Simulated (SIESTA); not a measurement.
Crystal: HfB.

```
Hf B
1.0
     0.00000    2.31000    2.31000
     2.31000    0.00000    2.31000
     2.31000    2.31000    0.00000
Hf B
1 1
Direct
  0.50000 0.50000 0.50000
  0.00000 0.00000 0.00000
```

Base run:

```yaml
Program: SIESTA 5.4.2
Functional: PBE
Potentials_or_basis: PseudoDojo 0.4 standard (PBE files)
Basis: DZP (energy shift 0.003 Ry; two zetas on semicore shells)
Grid_cutoff: 800 Ry
Energy_shift: 0.003 Ry
k_mesh: 10 × 10 × 10
Occupations: fermi-dirac, width 0.05 eV
Spin: no spin polarisation
```

Its results: band gap on the k mesh none (metal or under the smearing width); pressure 31.7 GPa.

Question: The run is repeated on the same cell with these changes: potentials or basis from PseudoDojo 0.4 standard (PBE files) to PseudoDojo 0.4 standard (PBE files, fully relativistic); spin from no spin polarisation to non-collinear spin, zero start, spin-orbit coupling. What comes out?

Answer: Band gap on the k mesh none (metal or under the smearing width); pressure 29.0 GPa; net moment 0.00 μB per cell.

Caveats: short orbitals over semicore shells can move pressures by several GPa; the pressure on the cell as given is tens of GPa; the basis of atomic orbitals isn't converged, which shifts pressures, moduli and gaps.

Not every run made on this cell is shown here.

Wall times with 2 atoms in the input: PBE single point, 90 s on one thread of Intel Xeon Platinum 8488C (Sapphire Rapids); PBE band structure with spin-orbit coupling, 9.1 min on one thread of Intel Xeon Platinum 8259CL (Skylake/Cascade Lake). Launch command of the longer: `siesta < HfB.fdf > HfB.out 2>&1`. This isn't a like-for-like benchmark. The hosts were shared with other jobs, which can slow a run.
